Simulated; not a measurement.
**GeH− (singlet): one geometry, many settings at distance Ge1–H2 = 4.414 Å**

Aim: run GeH− (singlet) at one geometry under a spread of methods and options, and see what each costs and gives.

Method: the settings change from run to run; program: unnamed code, Gaussian basis.

21 further runs of the same task are left out: 4 for a known fault of the program, 14 that didn't finish, 3 set aside as unsound or not needed.

## (1) What is computed

The geometry derives from a PBE0/def2-TZVPD stationary point (not a proven minimum). One bond is set to the value named and the two fragments are kept rigid. No spin-orbit coupling is included. The filled d shell of Ge may be among the frozen orbitals whatever the setting's name suggests; the logs give the count.

2 atoms, charge -1, spin multiplicity 1.

Atoms are counted from 1 here; the program's logs count them from 0.

No contacts short enough for the rule that draws bonds.

Geometry (Å):

```xyz
2
GeH
Ge    0.0000    0.0000    0.0000
H     0.0000    0.0000    4.4140
```

## (2) CCSD(T) on RHF/aug-cc-pVDZ

Contents of in.yaml:

```yaml
crystal:
  periodic: [false, false, false]
  atoms:
    - {symbol: Ge, position_ang: [0.000000, 0.000000, 0.000000]}
    - {symbol: H, position_ang: [0.000000, 0.000000, 4.414000]}
basis:
  gaussian: {orbitals: aug-cc-pVDZ}
total_charge: -1
magnetization: {spin_polarized: false}
correlation: {method: ccsd_t, electrons: valence}
```

Run with:

```console
> dft run in.yaml --threads 1 --pin off --events-out ev --progress --plain --max-ram 2393MiB
```

The program printed:

```text
Functional definition: HF
  name "HF"
  cite "Fock, Z. Phys. 61, 126 (1930) doi:10.1007/BF01340294"
  parent pbe
  exchange = exact_x
  correlation = 0
493 factors; integrals over basis functions are off by at most 8.0e-4 eV
mean field evaluation 1: about -56480.2135 eV, gradient 1.7e1 eV
mean field evaluation 2: about -56480.2106 eV, gradient 1.7e1 eV
mean field evaluation 4: about -56483.3447 eV, gradient 3.0e0 eV
mean field evaluation 8: about -56483.5419 eV, gradient 1.5e-1 eV
mean field evaluation 16: about -56483.5112 eV, gradient 9.5e-1 eV
mean field evaluation 32: about -56483.5428 eV, gradient 5.4e-5 eV
mean field evaluation 64: about -56483.2637 eV, gradient 1.0e0 eV
mean field evaluation 96: about -56482.9332 eV, gradient 2.5e0 eV
mean field evaluation 128: about -56482.9815 eV, gradient 1.3e-1 eV
mean field evaluation 160: about -56483.5365 eV, gradient 3.8e-1 eV
mean field -56483.54284621 eV, -2075.7319136778 hartree, gradient 4.4e-6 eV, S^2 0.000000; 11 other end points of the search recorded, 0 dependent functions left out; unrestricted orbitals would lower it
mean field evaluation 192: about -56483.6080 eV, gradient 1.6e1 eV
mean field evaluation 224: about -56483.5428 eV, gradient 2.6e-6 eV
mean field evaluation 256: about -56485.4811 eV, gradient 2.8e-4 eV
mean field evaluation 288: about -56485.4811 eV, gradient 5.9e-4 eV
mean field evaluation 320: about -56484.4218 eV, gradient 4.5e0 eV
mean field evaluation 352: about -56485.4275 eV, gradient 6.7e-3 eV
mean field evaluation 384: about -56485.4661 eV, gradient 4.2e-1 eV
mean field evaluation 416: about -56483.8604 eV, gradient 4.9e0 eV
mean field evaluation 448: about -56485.4334 eV, gradient 1.1e0 eV
mean field evaluation 480: about -56483.5428 eV, gradient 2.7e-6 eV
determinant -56483.54284621 eV, -2075.7319136778 hartree, with singles and doubles -56487.24158318 eV, -2075.8678397544 hartree
determinant -56482.98202755 eV, -2075.7113039723 hartree, with singles and doubles -56486.62366957 eV, -2075.8451318480 hartree
unrestricted determinant -56485.48112329 eV, -2075.8031440467 hartree, S^2 2.0086
9 core orbitals not correlated: weight in the atoms' cores, before any rotation towards them, 1.000 or more for the frozen orbitals, at most 0.000 for the correlated occupied ones
reference -56483.54284621 eV, -2075.7319136778 hartree; 8, 8 occupied and 28, 28 virtual orbitals, 493 factors
second order -2.64440693 eV of doubles, -0.00000000 eV of singles
cycle   1  -3.70288462 eV  change   -4.1e-3 eV  update   1.9e-2
cycle   2  -3.70195399 eV  change    9.3e-4 eV  update   1.6e-2
cycle   3  -3.70644983 eV  change   -4.5e-3 eV  update   1.3e-2
cycle   4  -3.71195953 eV  change   -5.5e-3 eV  update   9.1e-3
cycle   5  -3.73334552 eV  change   -2.1e-2 eV  update   7.0e-3
cycle   6  -3.74187777 eV  change   -8.5e-3 eV  update   3.2e-3
cycle   7  -3.74306912 eV  change   -1.2e-3 eV  update   2.1e-3
cycle   8  -3.74420210 eV  change   -1.1e-3 eV  update   1.7e-3
cycle   9  -3.74387506 eV  change    3.3e-4 eV  update   1.4e-3
cycle  10  -3.74317311 eV  change    7.0e-4 eV  update   9.5e-4
cycle  11  -3.74383973 eV  change   -6.7e-4 eV  update   6.1e-4
cycle  12  -3.74441736 eV  change   -5.8e-4 eV  update   3.3e-4
cycle  13  -3.74450193 eV  change   -8.5e-5 eV  update   2.3e-4
cycle  14  -3.74471420 eV  change   -2.1e-4 eV  update   1.7e-4
cycle  15  -3.74456048 eV  change    1.5e-4 eV  update   1.2e-4
cycle  16  -3.74463041 eV  change   -7.0e-5 eV  update   5.0e-5
cycle  17  -3.74469057 eV  change   -6.0e-5 eV  update   2.5e-5
cycle  18  -3.74472567 eV  change   -3.5e-5 eV  update   1.5e-5
cycle  19  -3.74472765 eV  change   -2.0e-6 eV  update   3.7e-6
perturbative correction -0.25776059 eV, -0.0094725268 hartree
Total energy: -56487.54533445 eV, -2075.8790024076 hartree
```

It took 11 s on 1 thread of Arm Neoverse N1, shared host.

From the report: correlation -4.0025 eV; T1 0.070; largest double amplitude 0.28.

## (3) CCSDT on RHF/def2-SVPD

Contents of in.yaml:

```yaml
crystal:
  periodic: [false, false, false]
  atoms:
    - {symbol: Ge, position_ang: [0.000000, 0.000000, 0.000000]}
    - {symbol: H, position_ang: [0.000000, 0.000000, 4.414000]}
basis:
  gaussian: {orbitals: def2-SVPD}
total_charge: -1
magnetization: {spin_polarized: false}
correlation: {method: ccsdt, electrons: outside_noble_gas}
scf: {omitted_lower_state_checks: [cluster_reference]}
output: {forces: true}
```

Launched as before.

The program printed:

```text
Functional definition: HF
  name "HF"
  cite "Fock, Z. Phys. 61, 126 (1930) doi:10.1007/BF01340294"
  parent pbe
  exchange = exact_x
  correlation = 0
these checks for a lower state are left out or cut short: cluster_reference
684 factors; integrals over basis functions are off by at most 1.7e-7 eV
mean field evaluation 1: about -56475.1418 eV, gradient 1.5e1 eV
mean field evaluation 2: about -56475.1441 eV, gradient 1.5e1 eV
mean field evaluation 4: about -56476.3787 eV, gradient 1.3e0 eV
mean field evaluation 8: about -56476.3921 eV, gradient 6.1e-2 eV
mean field evaluation 16: about -56476.0506 eV, gradient 7.6e0 eV
mean field evaluation 32: about -56475.7983 eV, gradient 7.1e-1 eV
mean field evaluation 64: about -56476.3317 eV, gradient 1.4e0 eV
mean field -56476.39214314 eV, -2075.4691301868 hartree, gradient 5.7e-6 eV, S^2 0.000000; 8 other end points of the search recorded, 0 dependent functions left out; unrestricted orbitals would lower it
14 core orbitals not correlated: weight in the atoms' cores, before any rotation towards them, 1.000 or more for the frozen orbitals, at most 0.000 for the correlated occupied ones
reference -56476.39214314 eV, -2075.4691301868 hartree; 3, 3 occupied and 29, 29 virtual orbitals, 684 factors
second order -2.19136027 eV of doubles, -0.00000000 eV of singles
cycle   1  -2.68240233 eV  change   -4.9e-1 eV  update   1.5e-1
cycle   2  -2.85810995 eV  change   -1.8e-1 eV  update   1.2e-1
cycle   3  -3.14580157 eV  change   -2.9e-1 eV  update   8.4e-2
cycle   4  -3.20082898 eV  change   -5.5e-2 eV  update   6.6e-2
cycle   5  -3.38326529 eV  change   -1.8e-1 eV  update   6.0e-2
cycle   6  -3.47072634 eV  change   -8.7e-2 eV  update   7.6e-2
cycle   7  -3.52467699 eV  change   -5.4e-2 eV  update   5.3e-2
cycle   8  -3.53997915 eV  change   -1.5e-2 eV  update   4.3e-2
cycle   9  -3.54217986 eV  change   -2.2e-3 eV  update   2.1e-2
cycle  10  -3.56209312 eV  change   -2.0e-2 eV  update   1.7e-2
cycle  11  -3.58149658 eV  change   -1.9e-2 eV  update   1.4e-2
cycle  12  -3.62931902 eV  change   -4.8e-2 eV  update   1.2e-2
cycle  13  -3.62614615 eV  change    3.2e-3 eV  update   2.7e-2
cycle  14  -3.63784998 eV  change   -1.2e-2 eV  update   1.5e-2
cycle  15  -3.65305421 eV  change   -1.5e-2 eV  update   9.7e-3
cycle  16  -3.66131251 eV  change   -8.3e-3 eV  update   8.2e-3
cycle  17  -3.67174213 eV  change   -1.0e-2 eV  update   7.1e-3
cycle  18  -3.70314335 eV  change   -3.1e-2 eV  update   5.6e-3
cycle  19  -3.71750383 eV  change   -1.4e-2 eV  update   4.6e-3
cycle  20  -3.71686584 eV  change    6.4e-4 eV  update   1.4e-3
cycle  21  -3.71845432 eV  change   -1.6e-3 eV  update   8.6e-4
cycle  22  -3.71749694 eV  change    9.6e-4 eV  update   5.7e-4
cycle  23  -3.71691086 eV  change    5.9e-4 eV  update   3.7e-4
cycle  24  -3.71650713 eV  change    4.0e-4 eV  update   2.4e-4
cycle  25  -3.71627212 eV  change    2.4e-4 eV  update   1.2e-4
cycle  26  -3.71635390 eV  change   -8.2e-5 eV  update   6.1e-5
cycle  27  -3.71630425 eV  change    5.0e-5 eV  update   3.9e-5
cycle  28  -3.71630356 eV  change    6.9e-7 eV  update   1.4e-5
cycle  29  -3.71629945 eV  change    4.1e-6 eV  update   6.4e-6
cycle  30  -3.71629884 eV  change    6.1e-7 eV  update   4.6e-6
cycle  31  -3.71630451 eV  change   -5.7e-6 eV  update   3.2e-6
cycle  32  -3.71631051 eV  change   -6.0e-6 eV  update   2.2e-6
cycle  33  -3.71631175 eV  change   -1.2e-6 eV  update   1.4e-6
cycle  34  -3.71631161 eV  change    1.4e-7 eV  update   1.1e-6
cycle  35  -3.71631105 eV  change    5.5e-7 eV  update   5.7e-7
cycle  36  -3.71631083 eV  change    2.2e-7 eV  update   5.0e-7
cycle  37  -3.71631026 eV  change    5.7e-7 eV  update   3.4e-7
cycle  38  -3.71630933 eV  change    9.3e-7 eV  update   4.0e-7
cycle   1  -3.71630900 eV  update   5.1e-7
cycle   2  -3.71630917 eV  change   -1.7e-7 eV  update   4.2e-7
cycle   3  -3.71630924 eV  change   -7.0e-8 eV  update   3.3e-7
cycle   4  -3.71630950 eV  change   -2.7e-7 eV  update   2.5e-7
cycle   5  -3.71630970 eV  change   -1.9e-7 eV  update   2.4e-7
cycle   6  -3.71630985 eV  change   -1.5e-7 eV  update   2.3e-7
cycle   7  -3.71630989 eV  change   -4.0e-8 eV  update   2.0e-7
cycle   8  -3.71630998 eV  change   -8.9e-8 eV  update   1.3e-7
cycle   9  -3.71631028 eV  change   -3.0e-7 eV  update   1.2e-7
cycle  10  -3.71631049 eV  change   -2.1e-7 eV  update   1.4e-7
cycle  11  -3.71631078 eV  change   -2.9e-7 eV  update   1.2e-7
cycle  12  -3.71631096 eV  change   -1.8e-7 eV  update   6.9e-8
WARN: these amplitudes may be one of several solutions (largest doubles amplitude 0.90, level shift 0.00 eV)
the calculation of the forces begins
Total energy: -56480.10845410 eV, -2075.6057020957 hartree
Atom 0 at     0.000000     0.000000     0.000000 Å, force     0.000000     0.000000     0.382533 eV/Å
Atom 1 at     0.000000     0.000000     4.414000 Å, force    -0.000000    -0.000000    -0.382533 eV/Å
Dipole moment:     0.000000     0.000000    -0.942528 e Å
Checks for a lower state left out: cluster_reference
```

Wall time 21 s (1 thread of Arm Neoverse N1, shared host).

From the report: correlation -3.7163 eV; T1 0.235; largest double amplitude 0.90. The report flags that the cluster equations may have other roots.

## (4) NEVPT2(4,5)/def2-SVP

Contents of in.yaml:

```yaml
crystal:
  periodic: [false, false, false]
  atoms:
    - {symbol: Ge, position_ang: [0.000000, 0.000000, 0.000000]}
    - {symbol: H, position_ang: [0.000000, 0.000000, 4.414000]}
basis:
  gaussian: {orbitals: def2-SVP}
total_charge: -1
correlation: {method: sc_nevpt2, electrons: outside_noble_gas, active_space: {window: {electrons: 4, orbitals: 5}}}
scf: {lower_state_search: light}
output: {forces: true}
```

Same command.

The program printed:

```text
Functional definition: HF
  name "HF"
  cite "Fock, Z. Phys. 61, 126 (1930) doi:10.1007/BF01340294"
  parent pbe
  exchange = exact_x
  correlation = 0
368 factors; integrals over basis functions are off by at most 1.3e-4 eV
mean field evaluation 1: about -56475.0890 eV, gradient 1.5e1 eV
mean field evaluation 2: about -56475.0903 eV, gradient 1.5e1 eV
mean field evaluation 4: about -56476.2468 eV, gradient 1.1e0 eV
mean field evaluation 8: about -56476.2558 eV, gradient 2.4e-4 eV
mean field evaluation 16: about -56476.2557 eV, gradient 1.3e-1 eV
mean field evaluation 32: about -56475.8519 eV, gradient 1.2e0 eV
mean field evaluation 64: about -56475.4640 eV, gradient 5.5e-1 eV
mean field -56476.25575794 eV, -2075.4641181234 hartree, gradient 2.4e-6 eV, S^2 0.000000; 9 other end points of the search recorded, 0 dependent functions left out; unrestricted orbitals would lower it
reference -56476.25575794 eV, -2075.4641181234 hartree; 17, 17 occupied and 20, 20 virtual orbitals, 368 factors
state -56477.90012961 eV, -2075.5245476674 hartree
state -56477.90012961 eV, -2075.5245476674 hartree; corrected -56479.49145755 eV, -2075.5830278907 hartree
the calculation of the forces begins
Total energy: -56479.49145755 eV, -2075.5830278907 hartree
Atom 0 at     0.000000     0.000000     0.000000 Å, force     0.000000     0.000000     0.252099 eV/Å
Atom 1 at     0.000000     0.000000     4.414000 Å, force    -0.000000    -0.000000    -0.252099 eV/Å
Dipole moment:     0.000000     0.000000    -0.328483 e Å
```

Wall time 3.5 s (1 thread of Arm Neoverse N1, shared host).

From the report: 52 determinants; active occupations 1.41, 1.12, 0.88, 0.59, 0.00.

## (5) CCSD on UHF/cc-pVDZ

Contents of in.yaml:

```yaml
crystal:
  periodic: [false, false, false]
  atoms:
    - {symbol: Ge, position_ang: [0.000000, 0.000000, 0.000000]}
    - {symbol: H, position_ang: [0.000000, 0.000000, 4.414000]}
basis:
  gaussian: {orbitals: cc-pVDZ}
total_charge: -1
magnetization: {spin_polarized: true, initial_magnetization: 0}
correlation: {method: ccsd, electrons: valence, diis_vectors: 12}
output: {forces: true}
```

Launched as before.

The program printed:

```text
Functional definition: HF
  name "HF"
  cite "Fock, Z. Phys. 61, 126 (1930) doi:10.1007/BF01340294"
  parent pbe
  exchange = exact_x
  correlation = 0
374 factors; integrals over basis functions are off by at most 2.2e-4 eV
mean field evaluation 1: about -56481.4339 eV, gradient 9.4e0 eV
mean field evaluation 2: about -56481.4334 eV, gradient 9.4e0 eV
mean field evaluation 4: about -56482.6298 eV, gradient 5.1e-1 eV
mean field evaluation 8: about -56482.6285 eV, gradient 1.1e-4 eV
mean field evaluation 16: about -56482.7970 eV, gradient 1.1e0 eV
mean field evaluation 32: about -56484.9569 eV, gradient 2.8e-6 eV
mean field evaluation 64: about -56484.9569 eV, gradient 1.2e-6 eV
mean field evaluation 96: about -56484.9138 eV, gradient 1.9e-5 eV
mean field evaluation 128: about -56483.5168 eV, gradient 3.3e0 eV
mean field evaluation 160: about -56483.7779 eV, gradient 5.9e-3 eV
mean field evaluation 192: about -56484.9140 eV, gradient 9.2e-2 eV
mean field evaluation 224: about -56483.7275 eV, gradient 1.4e-1 eV
mean field evaluation 256: about -56483.4632 eV, gradient 2.1e0 eV
mean field evaluation 288: about -56483.8257 eV, gradient 1.9e0 eV
mean field evaluation 320: about -56484.9478 eV, gradient 6.8e-2 eV
mean field evaluation 352: about -56483.5184 eV, gradient 2.0e-1 eV
mean field evaluation 384: about -56483.4935 eV, gradient 3.1e-1 eV
mean field evaluation 416: about -56483.3562 eV, gradient 1.7e0 eV
mean field evaluation 448: about -56483.5099 eV, gradient 1.6e-1 eV
mean field evaluation 480: about -56483.4886 eV, gradient 8.2e-1 eV
mean field evaluation 512: about -56483.5659 eV, gradient 6.4e-1 eV
mean field evaluation 544: about -56484.9557 eV, gradient 1.5e-1 eV
mean field evaluation 576: about -56484.9569 eV, gradient 5.5e-3 eV
mean field evaluation 608: about -56484.8079 eV, gradient 2.9e0 eV
mean field evaluation 640: about -56483.6254 eV, gradient 1.0e0 eV
mean field evaluation 672: about -56483.4996 eV, gradient 2.7e-1 eV
mean field evaluation 704: about -56483.4963 eV, gradient 2.8e-1 eV
mean field evaluation 736: about -56483.5017 eV, gradient 2.5e-1 eV
mean field evaluation 768: about -56483.4962 eV, gradient 2.9e-1 eV
mean field evaluation 800: about -56483.4980 eV, gradient 5.3e-1 eV
mean field evaluation 832: about -56483.7581 eV, gradient 1.9e-2 eV
mean field evaluation 864: about -56482.1688 eV, gradient 4.4e-4 eV
mean field evaluation 896: about -56483.3829 eV, gradient 3.3e0 eV
mean field evaluation 928: about -56483.7776 eV, gradient 1.8e-2 eV
mean field evaluation 960: about -56483.7573 eV, gradient 2.2e-4 eV
mean field evaluation 992: about -56483.7560 eV, gradient 2.2e-1 eV
mean field evaluation 1024: about -56483.7244 eV, gradient 1.6e-3 eV
mean field evaluation 1056: about -56483.5056 eV, gradient 2.1e-1 eV
mean field evaluation 1088: about -56483.5023 eV, gradient 2.1e-1 eV
mean field evaluation 1120: about -56483.5291 eV, gradient 3.4e-1 eV
mean field -56484.95688665 eV, -2075.7838787056 hartree, gradient 2.9e-7 eV, S^2 2.005789; 26 other end points of the search recorded, 0 dependent functions left out
determinant -56484.95688665 eV, -2075.7838787056 hartree, with singles and doubles -56487.26183443 eV, -2075.8685839740 hartree
determinant -56484.91378002 eV, -2075.7822945661 hartree, with singles and doubles -56487.21917038 eV, -2075.8670160991 hartree
determinant -56483.91000662 eV, -2075.7454065740 hartree, with singles and doubles -56487.01406983 eV, -2075.8594787931 hartree
determinant -56483.77805594 eV, -2075.7405574758 hartree, with singles and doubles -56486.35361081 eV, -2075.8352073717 hartree
determinant -56483.75725317 eV, -2075.7397929883 hartree, with singles and doubles -56486.31015912 eV, -2075.8336105514 hartree
determinant -56483.72435994 eV, -2075.7385841844 hartree, with singles and doubles -56486.24036255 eV, -2075.8310455747 hartree
determinant -56483.43867478 eV, -2075.7280854482 hartree, with singles and doubles -56485.92099720 eV, -2075.8193091146 hartree
determinant -56482.62854029 eV, -2075.6983135550 hartree, with singles and doubles -56486.11249184 eV, -2075.8263464130 hartree
determinant -56482.16881601 eV, -2075.6814189992 hartree, with singles and doubles -56485.10775631 eV, -2075.7894230631 hartree
determinant -56484.95688665 eV, -2075.7838787056 hartree, with singles and doubles -56487.28076421 eV, -2075.8692796306 hartree
determinant -56484.91378002 eV, -2075.7822945661 hartree, with singles and doubles -56487.21424753 eV, -2075.8668351878 hartree
determinant -56483.91000662 eV, -2075.7454065740 hartree, with singles and doubles -56487.13327075 eV, -2075.8638593458 hartree
9 core orbitals not correlated: weight in the atoms' cores, before any rotation towards them, 1.000 or more for the frozen orbitals, at most 0.000 for the correlated occupied ones
reference -56484.95688665 eV, -2075.7838787056 hartree; 8, 8 occupied and 15, 15 virtual orbitals, 374 factors
second order -1.64010379 eV of doubles, -0.00000000 eV of singles
cycle   1  -2.32387451 eV  change    3.0e-6 eV  update   5.5e-6
cycle   2  -2.32387131 eV  change    3.2e-6 eV  update   4.9e-6
cycle   3  -2.32386699 eV  change    4.3e-6 eV  update   4.3e-6
cycle   4  -2.32386731 eV  change   -3.2e-7 eV  update   3.4e-6
cycle   5  -2.32386596 eV  change    1.3e-6 eV  update   2.7e-6
cycle   6  -2.32386277 eV  change    3.2e-6 eV  update   2.4e-6
cycle   7  -2.32386267 eV  change    1.1e-7 eV  update   2.1e-6
cycle   8  -2.32386135 eV  change    1.3e-6 eV  update   1.9e-6
cycle   9  -2.32386130 eV  change    5.2e-8 eV  update   1.4e-6
cycle  10  -2.32386144 eV  change   -1.5e-7 eV  update   1.0e-6
cycle  11  -2.32386093 eV  change    5.1e-7 eV  update   8.2e-7
cycle  12  -2.32386076 eV  change    1.7e-7 eV  update   6.4e-7
cycle  13  -2.32386070 eV  change    5.6e-8 eV  update   5.5e-7
cycle  14  -2.32386032 eV  change    3.8e-7 eV  update   4.5e-7
cycle  15  -2.32386024 eV  change    8.5e-8 eV  update   2.3e-7
cycle  16  -2.32386032 eV  change   -8.6e-8 eV  update   1.4e-7
cycle  17  -2.32386026 eV  change    6.7e-8 eV  update   1.1e-7
cycle  18  -2.32386028 eV  change   -2.5e-8 eV  update   6.3e-8
cycle  19  -2.32386030 eV  change   -2.0e-8 eV  update   6.5e-8
cycle   1  -2.32386040 eV  update   8.5e-8
cycle   2  -2.32386048 eV  change   -7.8e-8 eV  update   6.4e-8
cycle   3  -2.32386056 eV  change   -7.9e-8 eV  update   4.5e-8
cycle   4  -2.32386062 eV  change   -6.6e-8 eV  update   2.5e-8
cycle   5  -2.32386064 eV  change   -1.8e-8 eV  update   1.0e-8
WARN: the results are in doubt because among natural orbitals full CI differs from the method by +0.903 eV
the calculation of the forces begins
mean field evaluation 1152: about -56484.9569 eV, gradient 3.4e-7 eV
Total energy: -56487.28074729 eV, -2075.8692790090 hartree
Atom 0 at     0.000000     0.000000     0.000000 Å, force     0.000000     0.000000     0.137264 eV/Å
Atom 1 at     0.000000     0.000000     4.414000 Å, force    -0.000000    -0.000000    -0.137264 eV/Å
Dipole moment:    -0.000000    -0.000000    -0.149919 e Å
In doubt: among natural orbitals full CI differs from the method by +0.903 eV
```

Run time: 22 s. Hardware: 1 thread of Arm Neoverse N1, shared host.

From the report: ⟨S²⟩ of the determinant 2.006 (pure singlet: 0.00); correlation -2.3239 eV; T1 0.022; largest double amplitude 0.32. The determinant is far from a pure spin state, so its energy mixes those of several spin states (harmless only where they are near-degenerate, as at dissociation). The program marks this result as in doubt; its last lines say why.

[end of part 1 of 2]
